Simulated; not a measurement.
# CH3AlO2S: a spread of methods and bases, part 2 of 2

Gaussian basis; the settings change from run to run. The steps go on from the part before.

### 6 RPBE/aug-cc-pVDZ

Options: multiplicity 3, restricted open-shell orbitals, atoms shaken by 0.15 Å, a grid of angular degree 11, high accuracy.

The input, in.yaml:

```yaml
crystal:
  periodic: [false, false, false]
  atoms:
    - {symbol: O, position_ang: [1.509721, -1.006488, 1.595043]}
    - {symbol: C, position_ang: [0.629654, -0.261822, 0.531558]}
    - {symbol: S, position_ang: [1.258492, 1.319934, 1.255197]}
    - {symbol: Al, position_ang: [-0.230355, -0.717802, -0.810334]}
    - {symbol: O, position_ang: [-1.519964, 0.363754, -1.054472]}
    - {symbol: H, position_ang: [0.343179, 1.910586, 0.463480]}
    - {symbol: H, position_ang: [-0.121731, -1.999300, -1.500199]}
    - {symbol: H, position_ang: [-1.618615, 1.006976, -0.637467]}
basis:
  gaussian: {orbitals: aug-cc-pVDZ, final_grid: {core_spheres: 5, valence_spheres: 4, degree: 11}}
magnetization: {spin_polarized: false, initial_magnetization: 2}
hamiltonian: {xc: {name: RPBE}}
accuracy: high
```

Run with:

```bash
dft run in.yaml --threads 2 --pin off --events-out ev --progress --plain --max-ram 4352MiB
```

Output, shortened:

```text
Functional definition: RPBE
  name "RPBE"
  cite "Hammer, Hansen & Nørskov, Phys. Rev. B 59, 7413 (1999) doi:10.1103/PhysRevB.59.7413"
  cite "Perdew, Burke & Ernzerhof, Phys. Rev. Lett. 77, 3865 (1996) doi:10.1103/PhysRevLett.77.3865"
[...]
2993 factors; integrals over basis functions are off by at most 3.3e-9 eV
[...]
mean field -22605.72808028 eV, -830.7451842375 hartree, gradient 1.5e-8 eV, S^2 2.000000; 5 other end points of the search recorded, 0 dependent functions left out
reference -22605.72808926 eV, -830.7451845676 hartree; 28, 26 occupied and 122, 124 virtual orbitals, 2993 factors
Total energy: -22605.72808926 eV, -830.7451845676 hartree
```

It took 16 s on 2 threads of Arm Neoverse V1, shared host; peak memory 0.62 GiB.

### 7 B2PLYP/aug-pcseg-2

The input, in.yaml:

```yaml
crystal:
  periodic: [false, false, false]
  atoms:
    - {symbol: O, position_ang: [1.300590, -1.341448, 1.495675]}
    - {symbol: C, position_ang: [0.828545, -0.423445, 0.877903]}
    - {symbol: S, position_ang: [1.070362, 1.263644, 1.489339]}
    - {symbol: Al, position_ang: [-0.247367, -0.760153, -0.789404]}
    - {symbol: O, position_ang: [-1.474010, 0.317047, -1.218154]}
    - {symbol: H, position_ang: [0.407137, 1.858101, 0.484087]}
    - {symbol: H, position_ang: [0.023852, -2.016486, -1.689851]}
    - {symbol: H, position_ang: [-1.817009, 1.045639, -0.705395]}
basis:
  gaussian: {orbitals: aug-pcseg-2}
hamiltonian: {xc: {name: B2PLYP}}
output: {forces: true}
```

Launched as before.

Output, shortened:

```text
Functional definition: B2PLYP
  name "B2PLYP"
  cite "Grimme, J. Chem. Phys. 124, 034108 (2006) doi:10.1063/1.2148954"
  cite "Becke, Phys. Rev. A 38, 3098 (1988) doi:10.1103/PhysRevA.38.3098"
  cite "Lee, Yang & Parr, Phys. Rev. B 37, 785 (1988) doi:10.1103/PhysRevB.37.785"
[...]
1938 factors; integrals over basis functions are off by at most 7.3e-4 eV
[...]
mean field -22598.38613400 eV, -830.4753726883 hartree, gradient 3.6e-6 eV, S^2 0.000000; 0 other end points of the search recorded, 0 dependent functions left out
13 core orbitals not correlated: weight in the atoms' cores, before any rotation towards them, 1.000 or more for the frozen orbitals, at most 0.000 for the correlated occupied ones
reference -22598.38633932 eV, -830.4753802337 hartree; 14, 14 occupied and 280, 280 virtual orbitals, 1938 factors
second order -29.20972246 eV of doubles, -0.00000000 eV of singles
[...]
Total energy: -22606.27296439 eV, -830.7652083591 hartree
Atom 0 at     1.300590    -1.341448     1.495675 Å, force     0.306668    -0.574809     0.402826 eV/Å
Atom 1 at     0.828545    -0.423445     0.877903 Å, force    -0.338180     0.316749    -0.488596 eV/Å
Atom 2 at     1.070362     1.263644     1.489339 Å, force     0.000165     0.291857     0.031499 eV/Å
Atom 3 at    -0.247367    -0.760153    -0.789404 Å, force     0.130649    -0.234132    -0.072358 eV/Å
Atom 4 at    -1.474010     0.317047    -1.218154 Å, force    -0.106370     0.089757    -0.011669 eV/Å
Atom 5 at     0.407137     1.858101     0.484087 Å, force     0.052180    -0.015705     0.082668 eV/Å
Atom 6 at     0.023852    -2.016486    -1.689851 Å, force    -0.022929     0.109722     0.080204 eV/Å
Atom 7 at    -1.817009     1.045639    -0.705395 Å, force    -0.022183     0.016560    -0.024574 eV/Å
Dipole moment:    -0.299775     0.355168    -0.240652 e Å
```

Wall time 55 s (2 threads of Arm Neoverse V1, shared host); peak memory 1.3 GiB.

Largest force 0.766 eV/Å, dipole 2.51 D.

### 8 BHLYP/6-31G

Options: D3(BJ) dispersion, the search for lower states set to full.

Changes to in.yaml since step 7:

```diff
@@ -12,4 +12,4 @@
 basis:
-  gaussian: {orbitals: aug-pcseg-2}
-hamiltonian: {xc: {name: B2PLYP}}
-output: {forces: true}
+  gaussian: {orbitals: 6-31G}
+hamiltonian: {xc: {name: BHLYP}, dispersion: d3bj}
+scf: {lower_state_search: full}
```

The command is unchanged.

Output:

```text
Functional definition: BHLYP
  name "BHLYP"
  cite "Becke, J. Chem. Phys. 98, 1372 (1993) doi:10.1063/1.464304"
  cite "Becke, Phys. Rev. A 38, 3098 (1988) doi:10.1103/PhysRevA.38.3098"
  cite "Lee, Yang & Parr, Phys. Rev. B 37, 785 (1988) doi:10.1103/PhysRevB.37.785"
  parameter a = 0.5
  exchange = (1 - a)*b88_x + a*exact_x
  correlation = lyp_c
653 factors; integrals over basis functions are off by at most 2.5e-4 eV
mean field evaluation 1: about -22598.4109 eV, gradient 6.0e1 eV
mean field evaluation 2: about -22598.6253 eV, gradient 6.0e1 eV
mean field evaluation 4: about -22605.4683 eV, gradient 9.0e0 eV
mean field evaluation 8: about -22605.6757 eV, gradient 9.8e-1 eV
mean field evaluation 16: about -22605.6795 eV, gradient 1.4e-4 eV
mean field -22605.67947201 eV, -830.7433979164 hartree, gradient 4.7e-5 eV, S^2 0.000000; 0 other end points of the search recorded, 0 dependent functions left out
reference -22605.67964801 eV, -830.7434043843 hartree; 27, 27 occupied and 32, 32 virtual orbitals, 653 factors
Total energy: -22605.95334596 eV, -830.7534625987 hartree
```

Wall time 1.4 s (2 threads of Arm Neoverse V1, shared host).

### 9 SVWN5/x2c-TZVPPall

This run has charge -1, multiplicity 2, a grid of angular degree 11, high accuracy.

Changes to in.yaml since step 8:

```diff
@@ -12,4 +12,6 @@
 basis:
-  gaussian: {orbitals: 6-31G}
-hamiltonian: {xc: {name: BHLYP}, dispersion: d3bj}
-scf: {lower_state_search: full}
+  gaussian: {orbitals: x2c-TZVPPall, final_grid: {core_spheres: 5, valence_spheres: 4, degree: 11}}
+total_charge: -1
+magnetization: {spin_polarized: true, initial_magnetization: 1}
+hamiltonian: {xc: {name: SVWN5}}
+accuracy: high
```

Same command.

Output:

```text
Functional definition: SVWN5
  name "SVWN5"
  cite "Dirac, Proc. Camb. Phil. Soc. 26, 376 (1930) doi:10.1017/S0305004100016108"
  cite "Slater, Phys. Rev. 81, 385 (1951) doi:10.1103/PhysRev.81.385"
  cite "Vosko, Wilk & Nusair, Can. J. Phys. 58, 1200 (1980) doi:10.1139/p80-159"
  exchange = slater_x
  correlation = vwn5_c
3757 factors; integrals over basis functions are off by at most 2.8e-8 eV
mean field evaluation 1: about -22550.1865 eV, gradient 4.0e1 eV
mean field evaluation 2: about -22484.4402 eV, gradient 1.2e2 eV
mean field evaluation 4: about -22556.1392 eV, gradient 1.2e1 eV
mean field evaluation 8: about -22556.6554 eV, gradient 2.1e-1 eV
mean field evaluation 16: about -22556.6472 eV, gradient 2.1e-3 eV
mean field evaluation 32: about -22555.0147 eV, gradient 4.1e0 eV
mean field -22556.64715451 eV, -828.9414934836 hartree, gradient 5.5e-8 eV, S^2 0.751661; 1 other end points of the search recorded, 0 dependent functions left out
reference -22556.64715971 eV, -828.9414936749 hartree; 28, 27 occupied and 191, 192 virtual orbitals, 3757 factors
Total energy: -22556.64715971 eV, -828.9414936749 hartree
Relativity: scalar
```

It took 12 s on 2 threads of Arm Neoverse V1, shared host; peak memory 1.1 GiB.

⟨S²⟩ 0.752.

### 10 wPBEh/6-31G*

This run has charge -1, multiplicity 2, density fitting with def2-universal-jkfit.

Changes to in.yaml since step 9:

```diff
@@ -12,6 +12,6 @@
 basis:
-  gaussian: {orbitals: x2c-TZVPPall, final_grid: {core_spheres: 5, valence_spheres: 4, degree: 11}}
+  gaussian: {orbitals: "6-31G*", fitting: {mean_field: def2-universal-jkfit}}
 total_charge: -1
 magnetization: {spin_polarized: true, initial_magnetization: 1}
-hamiltonian: {xc: {name: SVWN5}}
-accuracy: high
+hamiltonian: {xc: {name: wPBEh}}
+output: {forces: true}
```

The command is unchanged.

Output, shortened:

```text
Functional definition: wPBEh
  name "wPBEh"
  cite "Heyd, Scuseria & Ernzerhof, J. Chem. Phys. 118, 8207 (2003) doi:10.1063/1.1564060"
  cite "Krukau, Vydrov, Izmaylov & Scuseria, J. Chem. Phys. 125, 224106 (2006) doi:10.1063/1.2404663"
  cite "Heyd & Scuseria, J. Chem. Phys. 120, 7274 (2004) doi:10.1063/1.1668634"
  cite "Ernzerhof & Perdew, J. Chem. Phys. 109, 3313 (1998) doi:10.1063/1.476928"
  cite "Perdew, Burke & Ernzerhof, Phys. Rev. Lett. 77, 3865 (1996) doi:10.1103/PhysRevLett.77.3865"
  parent pbe
[...]
539 factors; integrals over basis functions are off by at most 8.7e-2 eV
539 factors; integrals over basis functions are off by at most 1.8e-7 eV
[...]
mean field -22600.85996161 eV, -830.5662841762 hartree, gradient 2.8e-5 eV, S^2 0.755184; 1 other end points of the search recorded, 0 dependent functions left out
[...]
reference -22600.86000692 eV, -830.5662858411 hartree; 28, 27 occupied and 61, 62 virtual orbitals, 539 factors
Total energy: -22600.86000692 eV, -830.5662858411 hartree
Atom 0 at     1.300590    -1.341448     1.495675 Å, force     1.422022    -1.375978     1.561497 eV/Å
Atom 1 at     0.828545    -0.423445     0.877903 Å, force    -1.786153    -0.368813    -2.599846 eV/Å
Atom 2 at     1.070362     1.263644     1.489339 Å, force     0.280209     1.392908     0.853947 eV/Å
Atom 3 at    -0.247367    -0.760153    -0.789404 Å, force     1.372264    -0.388358     1.381578 eV/Å
Atom 4 at    -1.474010     0.317047    -1.218154 Å, force    -1.300303     1.098219    -1.085184 eV/Å
Atom 5 at     0.407137     1.858101     0.484087 Å, force    -0.025225     0.056099    -0.102120 eV/Å
Atom 6 at     0.023852    -2.016486    -1.689851 Å, force    -0.074481    -0.369774    -0.278820 eV/Å
Atom 7 at    -1.817009     1.045639    -0.705395 Å, force     0.111668    -0.044302     0.268947 eV/Å
Dipole moment:    -0.196805     0.774533     0.169880 e Å
```

Run time: 4.2 s. Hardware: 2 threads of Arm Neoverse V1, shared host.

Largest force 3.176 eV/Å, ⟨S²⟩ 0.755.

### 11 The runs in one table

| level | charge | multiplicity | geometry | functions | energy (eV) | time |
| --- | --- | --- | --- | --- | --- | --- |
| wB97M-V/def2-mTZVPP | 0 | 3 | relaxed | 131 | -22610.193 | 11 s |
| HSE06/ANO-RCC-VTZP | 1 | 2 | scaled | 200 | -22638.646 | 28 s |
| r2SCAN50/cc-pVDZ | 0 | 1 | shaken | 93 | -22607.040 | 2.1 s |
| RPA/aug-pcseg-2 | 0 | 1 | relaxed | 307 | -22589.716 | 18 s |
| RPBE/aug-cc-pVDZ | 0 | 3 | shaken | 150 | -22605.728 | 16 s |
| B2PLYP/aug-pcseg-2 | 0 | 1 | relaxed | 307 | -22606.273 | 55 s |
| BHLYP/6-31G | 0 | 1 | relaxed | 59 | -22605.953 | 1.4 s |
| SVWN5/x2c-TZVPPall | -1 | 2 | relaxed | 219 | -22556.647 | 12 s |
| wPBEh/6-31G* | -1 | 2 | relaxed | 89 | -22600.860 | 4.2 s |

### 12 Summary of results

This closing draws on all 2 parts.

| quantity | value |
| --- | --- |
| runs | 9 |
| quickest | BHLYP/6-31G, 1.4 s |
| slowest | B2PLYP/aug-pcseg-2, 55 s |
| spread of total energies, same state and geometry | 16.6 eV |

What this shows: Run time spans a factor of 39, from BHLYP/6-31G to B2PLYP/aug-pcseg-2. The jobs differ in tasks and options as well as level. The totals spread over 17 eV; they can't be compared across methods or bases. At the PBE0-D4/def2-TZVP geometry and in the same state, runs without warnings or point charges leave forces up to 0.77 eV/Å (B2PLYP/aug-pcseg-2), against 4.7 eV/Å where the atoms were moved.
